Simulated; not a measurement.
# AlGaCl (quartet): PBE, r2SCAN, PBE0, B3LYP, wB97M-V, B2PLYP over vertical spin and charge gaps, cc-pVTZ, part 2 of 3

Gaussian basis; cc-pVTZ, all electrons in the functionals, frozen cores in the correlation of double hybrids and RPA.

## 14. PBE0, charge 0, sextet

Input file in.yaml:

```yaml
crystal:
  periodic: [false, false, false]
  atoms:
    - {symbol: Cl, position_ang: [0.000000, 0.000000, -2.166000]}
    - {symbol: Al, position_ang: [0.000000, 0.000000, -0.075200]}
    - {symbol: Ga, position_ang: [0.000000, 0.000000, 2.241200]}
basis:
  gaussian: {orbitals: cc-pVTZ}
magnetization: {spin_polarized: true, initial_magnetization: 5}
hamiltonian: {xc: {name: PBE0}}
output: {forces: true, orbitals: {seedname: orbitals}}
```

The run is started by

```sh
$ dft run in.yaml --threads 2 --pin off --events-out ev --progress --plain --max-ram 24576MiB --backend cuda --devices 0, --max-vram 18GiB
```

The program printed:

```text
Functional definition: PBE0
  name "PBE0"
  cite "Adamo & Barone, J. Chem. Phys. 110, 6158 (1999) doi:10.1063/1.478522"
  cite "Perdew, Burke & Ernzerhof, Phys. Rev. Lett. 77, 3865 (1996) doi:10.1103/PhysRevLett.77.3865"
  parent pbe
  parameter a = 0.25
  parameter kappa = 0.804
  parameter beta = 0.06672455060314922
  exchange = (1 - a)*pbe_x(kappa = kappa, mu = beta*pi^2/3) + a*exact_x
  correlation = pbe_c(beta = beta)
711 factors; integrals over basis functions are off by at most 1.4e-3 eV
mean field evaluation 1: about -71476.0473 eV, gradient 1.3e1 eV
mean field evaluation 2: about -71468.7147 eV, gradient 3.1e1 eV
mean field evaluation 4: about -71474.8167 eV, gradient 1.7e1 eV
mean field evaluation 8: about -71476.9610 eV, gradient 9.8e0 eV
mean field evaluation 16: about -71478.0427 eV, gradient 1.4e-1 eV
mean field evaluation 32: about -71478.0491 eV, gradient 3.9e-3 eV
mean field evaluation 64: about -71477.7123 eV, gradient 2.8e-1 eV
mean field evaluation 96: about -71478.0487 eV, gradient 6.4e-2 eV
mean field -71478.04909615 eV, -2626.7698547217 hartree, gradient 3.2e-9 eV, S^2 8.753996; 5 other end points of the search recorded, 0 dependent functions left out
the calculation of the forces begins
reference -71478.04912354 eV, -2626.7698557281 hartree; 33, 28 occupied and 78, 83 virtual orbitals, 711 factors
Total energy: -71478.04912354 eV, -2626.7698557281 hartree
Atom 0 at     0.000000     0.000000    -2.166000 Å, force    -0.000000     0.000000    -1.931119 eV/Å
Atom 1 at     0.000000     0.000000    -0.075200 Å, force     0.000000    -0.000000    -0.897215 eV/Å
Atom 2 at     0.000000     0.000000     2.241200 Å, force    -0.000000     0.000000     2.828334 eV/Å
Dipole moment:     0.000000    -0.000000     0.312262 e Å
```

Wall time 41 s (1 × H100 (card shared with other runs) with 2 threads of AMD EPYC 7R13, shared host); peak host memory 0.78 GiB.

From the report: ⟨S²⟩ of the determinant 8.754 (pure sextet: 8.75).

From charge 0, quartet: +155.7 kcal/mol.

## 15. PBE0, charge 1, triplet

in.yaml, as its differences from that of step 14:

```diff
@@ -8,4 +8,5 @@
   gaussian: {orbitals: cc-pVTZ}
-magnetization: {spin_polarized: true, initial_magnetization: 5}
+total_charge: 1
+magnetization: {spin_polarized: true, initial_magnetization: 2}
 hamiltonian: {xc: {name: PBE0}}
-output: {forces: true, orbitals: {seedname: orbitals}}
+output: {orbitals: {seedname: orbitals}}
```

The command is unchanged.

The program printed (excerpt; [...] marks lines left out):

```text
Functional definition: PBE0
  name "PBE0"
  cite "Adamo & Barone, J. Chem. Phys. 110, 6158 (1999) doi:10.1063/1.478522"
  cite "Perdew, Burke & Ernzerhof, Phys. Rev. Lett. 77, 3865 (1996) doi:10.1103/PhysRevLett.77.3865"
  parent pbe
[...]
711 factors; integrals over basis functions are off by at most 1.4e-3 eV
[...]
mean field -71477.66056323 eV, -2626.7555764004 hartree, gradient 3.9e-5 eV, S^2 2.006713; 2 other end points of the search recorded, 0 dependent functions left out
reference -71477.66059370 eV, -2626.7555775201 hartree; 31, 29 occupied and 80, 82 virtual orbitals, 711 factors
Total energy: -71477.66059370 eV, -2626.7555775201 hartree
```

Wall time 9 s (1 × H100 (card shared with other runs) with 2 threads of AMD EPYC 7R13, shared host); peak host memory 0.77 GiB.

From the report: ⟨S²⟩ of the determinant 2.007 (pure triplet: 2.00).

From charge 0, quartet: +164.6 kcal/mol.

## 16. PBE0, charge 1, quintet

in.yaml, as its differences from that of step 15:

```diff
@@ -9,3 +9,3 @@
 total_charge: 1
-magnetization: {spin_polarized: true, initial_magnetization: 2}
+magnetization: {spin_polarized: true, initial_magnetization: 4}
 hamiltonian: {xc: {name: PBE0}}
```

The command is unchanged.

The program printed (excerpt; [...] marks lines left out):

```text
Functional definition: PBE0
  name "PBE0"
  cite "Adamo & Barone, J. Chem. Phys. 110, 6158 (1999) doi:10.1063/1.478522"
  cite "Perdew, Burke & Ernzerhof, Phys. Rev. Lett. 77, 3865 (1996) doi:10.1103/PhysRevLett.77.3865"
  parent pbe
[...]
711 factors; integrals over basis functions are off by at most 1.4e-3 eV
[...]
mean field -71472.89793730 eV, -2626.5805531255 hartree, gradient 2.2e-6 eV, S^2 6.012714; 6 other end points of the search recorded, 0 dependent functions left out
reference -71472.89796759 eV, -2626.5805542387 hartree; 32, 28 occupied and 79, 83 virtual orbitals, 711 factors
Total energy: -71472.89796759 eV, -2626.5805542387 hartree
```

It took 14 s on 1 × H100 (card shared with other runs) with 2 threads of AMD EPYC 7R13, shared host; peak host memory 0.79 GiB.

From the report: ⟨S²⟩ of the determinant 6.013 (pure quintet: 6.00).

From charge 0, quartet: +274.5 kcal/mol.

## 17. B3LYP, charge 0, quartet

in.yaml, as its differences from that of step 16:

```diff
@@ -8,5 +8,3 @@
   gaussian: {orbitals: cc-pVTZ}
-total_charge: 1
-magnetization: {spin_polarized: true, initial_magnetization: 4}
-hamiltonian: {xc: {name: PBE0}}
-output: {orbitals: {seedname: orbitals}}
+magnetization: {spin_polarized: true, initial_magnetization: 3}
+hamiltonian: {xc: {name: B3LYP}}
```

Same command.

The program printed (excerpt; [...] marks lines left out):

```text
Functional definition: B3LYP
  name "B3LYP"
  cite "Stephens, Devlin, Chabalowski & Frisch, J. Phys. Chem. 98, 11623 (1994) doi:10.1021/j100096a001"
  cite "Becke, Phys. Rev. A 38, 3098 (1988) doi:10.1103/PhysRevA.38.3098"
  cite "Lee, Yang & Parr, Phys. Rev. B 37, 785 (1988) doi:10.1103/PhysRevB.37.785"
  cite "Vosko, Wilk & Nusair, Can. J. Phys. 58, 1200 (1980) doi:10.1139/p80-159"
[...]
711 factors; integrals over basis functions are off by at most 1.4e-3 eV
[...]
mean field -71500.93611770 eV, -2627.6109372503 hartree, gradient 1.7e-5 eV, S^2 3.753526; 0 other end points of the search recorded, 0 dependent functions left out
reference -71500.93632607 eV, -2627.6109449077 hartree; 32, 29 occupied and 79, 82 virtual orbitals, 711 factors
Total energy: -71500.93632607 eV, -2627.6109449077 hartree
```

It took 14 s on 1 × H100 (card shared with other runs) with 2 threads of AMD EPYC 7R13, shared host; peak host memory 0.77 GiB.

From the report: ⟨S²⟩ of the determinant 3.754 (pure quartet: 3.75).

## 18. B3LYP, charge 0, doublet

in.yaml, as its differences from that of step 17:

```diff
@@ -8,3 +8,3 @@
   gaussian: {orbitals: cc-pVTZ}
-magnetization: {spin_polarized: true, initial_magnetization: 3}
+magnetization: {spin_polarized: true, initial_magnetization: 1}
 hamiltonian: {xc: {name: B3LYP}}
```

Launched as before.

The program printed (excerpt; [...] marks lines left out):

```text
Functional definition: B3LYP
  name "B3LYP"
  cite "Stephens, Devlin, Chabalowski & Frisch, J. Phys. Chem. 98, 11623 (1994) doi:10.1021/j100096a001"
  cite "Becke, Phys. Rev. A 38, 3098 (1988) doi:10.1103/PhysRevA.38.3098"
  cite "Lee, Yang & Parr, Phys. Rev. B 37, 785 (1988) doi:10.1103/PhysRevB.37.785"
  cite "Vosko, Wilk & Nusair, Can. J. Phys. 58, 1200 (1980) doi:10.1139/p80-159"
[...]
711 factors; integrals over basis functions are off by at most 1.4e-3 eV
[...]
mean field -71501.98367980 eV, -2627.6494344472 hartree, gradient 1.2e-5 eV, S^2 0.753450; 3 other end points of the search recorded, 0 dependent functions left out
reference -71501.98388722 eV, -2627.6494420698 hartree; 31, 30 occupied and 80, 81 virtual orbitals, 711 factors
Total energy: -71501.98388722 eV, -2627.6494420698 hartree
```

Wall time 7.5 s (1 × H100 (card shared with other runs) with 2 threads of AMD EPYC 7R13, shared host); peak host memory 0.77 GiB.

From the report: ⟨S²⟩ of the determinant 0.753 (pure doublet: 0.75).

From charge 0, quartet: -24.2 kcal/mol.

## 19. B3LYP, charge 0, sextet

in.yaml, as its differences from that of step 18:

```diff
@@ -8,3 +8,3 @@
   gaussian: {orbitals: cc-pVTZ}
-magnetization: {spin_polarized: true, initial_magnetization: 1}
+magnetization: {spin_polarized: true, initial_magnetization: 5}
 hamiltonian: {xc: {name: B3LYP}}
```

The command is unchanged.

The program printed (excerpt; [...] marks lines left out):

```text
Functional definition: B3LYP
  name "B3LYP"
  cite "Stephens, Devlin, Chabalowski & Frisch, J. Phys. Chem. 98, 11623 (1994) doi:10.1021/j100096a001"
  cite "Becke, Phys. Rev. A 38, 3098 (1988) doi:10.1103/PhysRevA.38.3098"
  cite "Lee, Yang & Parr, Phys. Rev. B 37, 785 (1988) doi:10.1103/PhysRevB.37.785"
  cite "Vosko, Wilk & Nusair, Can. J. Phys. 58, 1200 (1980) doi:10.1139/p80-159"
[...]
711 factors; integrals over basis functions are off by at most 1.4e-3 eV
[...]
mean field -71493.95140611 eV, -2627.3542538337 hartree, gradient 2.5e-5 eV, S^2 8.753038; 13 other end points of the search recorded, 0 dependent functions left out
reference -71493.95160584 eV, -2627.3542611736 hartree; 33, 28 occupied and 78, 83 virtual orbitals, 711 factors
Total energy: -71493.95160584 eV, -2627.3542611736 hartree
```

Wall time 48 s (1 × H100 (card shared with other runs) with 2 threads of AMD EPYC 7R13, shared host); peak host memory 0.79 GiB.

From the report: ⟨S²⟩ of the determinant 8.753 (pure sextet: 8.75).

From charge 0, quartet: +161.1 kcal/mol.

## 20. B3LYP, charge 1, triplet

in.yaml, as its differences from that of step 19:

```diff
@@ -8,3 +8,4 @@
   gaussian: {orbitals: cc-pVTZ}
-magnetization: {spin_polarized: true, initial_magnetization: 5}
+total_charge: 1
+magnetization: {spin_polarized: true, initial_magnetization: 2}
 hamiltonian: {xc: {name: B3LYP}}
```

Launched as before.

The program printed (excerpt; [...] marks lines left out):

```text
Functional definition: B3LYP
  name "B3LYP"
  cite "Stephens, Devlin, Chabalowski & Frisch, J. Phys. Chem. 98, 11623 (1994) doi:10.1021/j100096a001"
  cite "Becke, Phys. Rev. A 38, 3098 (1988) doi:10.1103/PhysRevA.38.3098"
  cite "Lee, Yang & Parr, Phys. Rev. B 37, 785 (1988) doi:10.1103/PhysRevB.37.785"
  cite "Vosko, Wilk & Nusair, Can. J. Phys. 58, 1200 (1980) doi:10.1139/p80-159"
[...]
711 factors; integrals over basis functions are off by at most 1.4e-3 eV
[...]
mean field -71493.93307081 eV, -2627.3535800241 hartree, gradient 3.0e-5 eV, S^2 2.004383; 2 other end points of the search recorded, 0 dependent functions left out
reference -71493.93329192 eV, -2627.3535881495 hartree; 31, 29 occupied and 80, 82 virtual orbitals, 711 factors
Total energy: -71493.93329192 eV, -2627.3535881495 hartree
```

Run time: 6.5 s. Hardware: 1 × H100 (card shared with other runs) with 2 threads of AMD EPYC 7R13, shared host; peak host memory 0.78 GiB.

From the report: ⟨S²⟩ of the determinant 2.004 (pure triplet: 2.00).

From charge 0, quartet: +161.5 kcal/mol.

## 21. B3LYP, charge 1, quintet

in.yaml, as its differences from that of step 20:

```diff
@@ -9,3 +9,3 @@
 total_charge: 1
-magnetization: {spin_polarized: true, initial_magnetization: 2}
+magnetization: {spin_polarized: true, initial_magnetization: 4}
 hamiltonian: {xc: {name: B3LYP}}
```

Launched as before.

The program printed (excerpt; [...] marks lines left out):

```text
Functional definition: B3LYP
  name "B3LYP"
  cite "Stephens, Devlin, Chabalowski & Frisch, J. Phys. Chem. 98, 11623 (1994) doi:10.1021/j100096a001"
  cite "Becke, Phys. Rev. A 38, 3098 (1988) doi:10.1103/PhysRevA.38.3098"
  cite "Lee, Yang & Parr, Phys. Rev. B 37, 785 (1988) doi:10.1103/PhysRevB.37.785"
  cite "Vosko, Wilk & Nusair, Can. J. Phys. 58, 1200 (1980) doi:10.1139/p80-159"
[...]
711 factors; integrals over basis functions are off by at most 1.4e-3 eV
[...]
mean field -71489.01029875 eV, -2627.1726714874 hartree, gradient 5.9e-6 eV, S^2 6.005918; 8 other end points of the search recorded, 0 dependent functions left out
reference -71489.01051039 eV, -2627.1726792652 hartree; 32, 28 occupied and 79, 83 virtual orbitals, 711 factors
Total energy: -71489.01051039 eV, -2627.1726792652 hartree
```

It took 12 s on 1 × H100 (card shared with other runs) with 2 threads of AMD EPYC 7R13, shared host; peak host memory 0.78 GiB.

From the report: ⟨S²⟩ of the determinant 6.006 (pure quintet: 6.00).

From charge 0, quartet: +275.0 kcal/mol.

## 22. wB97M-V, charge 0, quartet

in.yaml, as its differences from that of step 21:

```diff
@@ -8,4 +8,4 @@
   gaussian: {orbitals: cc-pVTZ}
-total_charge: 1
-magnetization: {spin_polarized: true, initial_magnetization: 4}
-hamiltonian: {xc: {name: B3LYP}}
+magnetization: {spin_polarized: true, initial_magnetization: 3}
+hamiltonian: {xc: {name: wB97M-V}}
+output: {forces: true, orbitals: {seedname: orbitals}}
```

Launched as before.

The program printed:

```text
Functional definition: wB97M-V
  name "wB97M-V"
  cite "Mardirossian & Head-Gordon, J. Chem. Phys. 144, 214110 (2016) doi:10.1063/1.4952647"
  cite "Becke, J. Chem. Phys. 107, 8554 (1997) doi:10.1063/1.475007"
  cite "Vydrov & Van Voorhis, J. Chem. Phys. 133, 244103 (2010) doi:10.1063/1.3521275"
  # Of w^i u^j: cxij and so on, Table III.
  parameter omega = 0.3/bohr
  parameter cx = 0.15
  parameter cx01 = 1.007
  parameter cx10 = 0.259
  parameter css00 = 0.443
  parameter css04 = -1.437
  parameter css10 = -4.535
  parameter css20 = -3.390
  parameter css43 = 4.278
  parameter cos00 = 1.000
  parameter cos10 = 1.358
  parameter cos20 = 2.924
  parameter cos21 = -8.812
  parameter cos60 = -1.390
  parameter cos61 = 9.142
  parameter b = 6.0
  parameter c = 0.01
  gx(w, u) = 1 - cx + cx01*u + cx10*w
  gss(w, u) = css00 + css04*u^4 + css10*w + css20*w^2 + css43*w^4*u^3
  gos(w, u) = cos00 + cos10*w + (cos20 + cos21*u)*w^2 + (cos60 + cos61*u)*w^6
  exchange = spin_sum(e_x_unif_sr(omega)*gx(b97_w, b97_u_x)) + cx*exact_x_sr(omega) + exact_x_lr(omega)
  correlation = spin_sum(e_c_pw_mod_same_spin*gss(b97_w, b97_u_same))
      + integral(e_c_pw_mod_opposite_spin*gos(b97_w_opposite, b97_u_opposite)) + vv10(b, c)
711 factors; integrals over basis functions are off by at most 1.4e-3 eV
185 factors; integrals over basis functions are off by at most 6.3e-5 eV
mean field evaluation 1: about -71493.7716 eV, gradient 1.1e1 eV
mean field evaluation 2: about -71494.3461 eV, gradient 9.1e0 eV
mean field evaluation 4: about -71494.7079 eV, gradient 6.1e-1 eV
mean field evaluation 8: about -71494.7444 eV, gradient 4.3e-2 eV
mean field evaluation 16: about -71494.7445 eV, gradient 5.2e-4 eV
mean field -71494.74453033 eV, -2627.3834006114 hartree, gradient 3.4e-5 eV, S^2 3.755755; 0 other end points of the search recorded, 0 dependent functions left out
the calculation of the forces begins
reference -71494.74456570 eV, -2627.3834019112 hartree; 32, 29 occupied and 79, 82 virtual orbitals, 711 factors
Total energy: -71494.74456570 eV, -2627.3834019112 hartree
Atom 0 at     0.000000     0.000000    -2.166000 Å, force     0.000000     0.000000    -0.128952 eV/Å
Atom 1 at     0.000000     0.000000    -0.075200 Å, force    -0.000000     0.000000     0.314261 eV/Å
Atom 2 at     0.000000     0.000000     2.241200 Å, force    -0.000000    -0.000000    -0.185309 eV/Å
Dipole moment:     0.000000    -0.000000     0.154954 e Å
```

Run time: 10 s. Hardware: 1 × H100 (card shared with other runs) with 2 threads of AMD EPYC 7R13, shared host; peak host memory 0.87 GiB.

From the report: ⟨S²⟩ of the determinant 3.756 (pure quartet: 3.75).

## 23. wB97M-V, charge 0, doublet

in.yaml, as its differences from that of step 22:

```diff
@@ -8,4 +8,4 @@
   gaussian: {orbitals: cc-pVTZ}
-magnetization: {spin_polarized: true, initial_magnetization: 3}
+magnetization: {spin_polarized: true, initial_magnetization: 1}
 hamiltonian: {xc: {name: wB97M-V}}
-output: {forces: true, orbitals: {seedname: orbitals}}
+output: {orbitals: {seedname: orbitals}}
```

Same command.

The program printed (excerpt; [...] marks lines left out):

```text
Functional definition: wB97M-V
  name "wB97M-V"
  cite "Mardirossian & Head-Gordon, J. Chem. Phys. 144, 214110 (2016) doi:10.1063/1.4952647"
  cite "Becke, J. Chem. Phys. 107, 8554 (1997) doi:10.1063/1.475007"
  cite "Vydrov & Van Voorhis, J. Chem. Phys. 133, 244103 (2010) doi:10.1063/1.3521275"
  # Of w^i u^j: cxij and so on, Table III.
[...]
  gx(w, u) = 1 - cx + cx01*u + cx10*w
[...]
711 factors; integrals over basis functions are off by at most 1.4e-3 eV
185 factors; integrals over basis functions are off by at most 6.3e-5 eV
[...]
mean field -71495.84361674 eV, -2627.4237912917 hartree, gradient 2.6e-5 eV, S^2 0.751729; 2 other end points of the search recorded, 0 dependent functions left out
reference -71495.84365377 eV, -2627.4237926526 hartree; 31, 30 occupied and 80, 81 virtual orbitals, 711 factors
Total energy: -71495.84365377 eV, -2627.4237926526 hartree
```

Run time: 11 s. Hardware: 1 × H100 (card shared with other runs) with 2 threads of AMD EPYC 7R13, shared host; peak host memory 0.86 GiB.

From the report: ⟨S²⟩ of the determinant 0.752 (pure doublet: 0.75).

From charge 0, quartet: -25.3 kcal/mol.

## 24. wB97M-V, charge 0, sextet

in.yaml, as its differences from that of step 23:

```diff
@@ -8,4 +8,4 @@
   gaussian: {orbitals: cc-pVTZ}
-magnetization: {spin_polarized: true, initial_magnetization: 1}
+magnetization: {spin_polarized: true, initial_magnetization: 5}
 hamiltonian: {xc: {name: wB97M-V}}
-output: {orbitals: {seedname: orbitals}}
+output: {forces: true, orbitals: {seedname: orbitals}}
```

Launched as before.

The program printed:

```text
Functional definition: wB97M-V
  name "wB97M-V"
  cite "Mardirossian & Head-Gordon, J. Chem. Phys. 144, 214110 (2016) doi:10.1063/1.4952647"
  cite "Becke, J. Chem. Phys. 107, 8554 (1997) doi:10.1063/1.475007"
  cite "Vydrov & Van Voorhis, J. Chem. Phys. 133, 244103 (2010) doi:10.1063/1.3521275"
  # Of w^i u^j: cxij and so on, Table III.
  parameter omega = 0.3/bohr
  parameter cx = 0.15
  parameter cx01 = 1.007
  parameter cx10 = 0.259
  parameter css00 = 0.443
  parameter css04 = -1.437
  parameter css10 = -4.535
  parameter css20 = -3.390
  parameter css43 = 4.278
  parameter cos00 = 1.000
  parameter cos10 = 1.358
  parameter cos20 = 2.924
  parameter cos21 = -8.812
  parameter cos60 = -1.390
  parameter cos61 = 9.142
  parameter b = 6.0
  parameter c = 0.01
  gx(w, u) = 1 - cx + cx01*u + cx10*w
  gss(w, u) = css00 + css04*u^4 + css10*w + css20*w^2 + css43*w^4*u^3
  gos(w, u) = cos00 + cos10*w + (cos20 + cos21*u)*w^2 + (cos60 + cos61*u)*w^6
  exchange = spin_sum(e_x_unif_sr(omega)*gx(b97_w, b97_u_x)) + cx*exact_x_sr(omega) + exact_x_lr(omega)
  correlation = spin_sum(e_c_pw_mod_same_spin*gss(b97_w, b97_u_same))
      + integral(e_c_pw_mod_opposite_spin*gos(b97_w_opposite, b97_u_opposite)) + vv10(b, c)
711 factors; integrals over basis functions are off by at most 1.4e-3 eV
185 factors; integrals over basis functions are off by at most 6.3e-5 eV
mean field evaluation 1: about -71485.8525 eV, gradient 1.2e1 eV
mean field evaluation 2: about -71487.0752 eV, gradient 6.8e0 eV
mean field evaluation 4: about -71487.3531 eV, gradient 5.9e-1 eV
mean field evaluation 8: about -71487.3910 eV, gradient 7.5e-2 eV
mean field evaluation 16: about -71487.3915 eV, gradient 1.0e-3 eV
mean field evaluation 32: about -71487.3915 eV, gradient 7.1e-4 eV
mean field -71487.39146671 eV, -2627.1131805074 hartree, gradient 2.8e-5 eV, S^2 8.752891; 4 other end points of the search recorded, 0 dependent functions left out
the calculation of the forces begins
reference -71487.39150089 eV, -2627.1131817635 hartree; 33, 28 occupied and 78, 83 virtual orbitals, 711 factors
Total energy: -71487.39150089 eV, -2627.1131817635 hartree
Atom 0 at     0.000000     0.000000    -2.166000 Å, force     0.000000    -0.000000    -5.754465 eV/Å
Atom 1 at     0.000000     0.000000    -0.075200 Å, force    -0.000000     0.000000     5.237290 eV/Å
Atom 2 at     0.000000     0.000000     2.241200 Å, force    -0.000000    -0.000000     0.517175 eV/Å
Dipole moment:     0.000000    -0.000000    -0.938617 e Å
```

Run time: 28 s. Hardware: 1 × H100 (card shared with other runs) with 2 threads of AMD EPYC 7R13, shared host; peak host memory 0.86 GiB.

From the report: ⟨S²⟩ of the determinant 8.753 (pure sextet: 8.75).

From charge 0, quartet: +169.6 kcal/mol.

## 25. wB97M-V, charge 1, triplet

in.yaml, as its differences from that of step 24:

```diff
@@ -8,4 +8,5 @@
   gaussian: {orbitals: cc-pVTZ}
-magnetization: {spin_polarized: true, initial_magnetization: 5}
+total_charge: 1
+magnetization: {spin_polarized: true, initial_magnetization: 2}
 hamiltonian: {xc: {name: wB97M-V}}
-output: {forces: true, orbitals: {seedname: orbitals}}
+output: {orbitals: {seedname: orbitals}}
```

Same command.

The program printed (excerpt; [...] marks lines left out):

```text
Functional definition: wB97M-V
  name "wB97M-V"
  cite "Mardirossian & Head-Gordon, J. Chem. Phys. 144, 214110 (2016) doi:10.1063/1.4952647"
  cite "Becke, J. Chem. Phys. 107, 8554 (1997) doi:10.1063/1.475007"
  cite "Vydrov & Van Voorhis, J. Chem. Phys. 133, 244103 (2010) doi:10.1063/1.3521275"
  # Of w^i u^j: cxij and so on, Table III.
[...]
  gx(w, u) = 1 - cx + cx01*u + cx10*w
[...]
711 factors; integrals over basis functions are off by at most 1.4e-3 eV
185 factors; integrals over basis functions are off by at most 6.3e-5 eV
[...]
mean field -71487.86074918 eV, -2627.1304263198 hartree, gradient 4.9e-5 eV, S^2 2.005609; 1 other end points of the search recorded, 0 dependent functions left out
reference -71487.86078963 eV, -2627.1304278065 hartree; 31, 29 occupied and 80, 82 virtual orbitals, 711 factors
Total energy: -71487.86078963 eV, -2627.1304278065 hartree
```

Run time: 9 s. Hardware: 1 × H100 (card shared with other runs) with 2 threads of AMD EPYC 7R13, shared host; peak host memory 0.87 GiB.

From the report: ⟨S²⟩ of the determinant 2.006 (pure triplet: 2.00).

From charge 0, quartet: +158.7 kcal/mol.

[end of part 2 of 3]
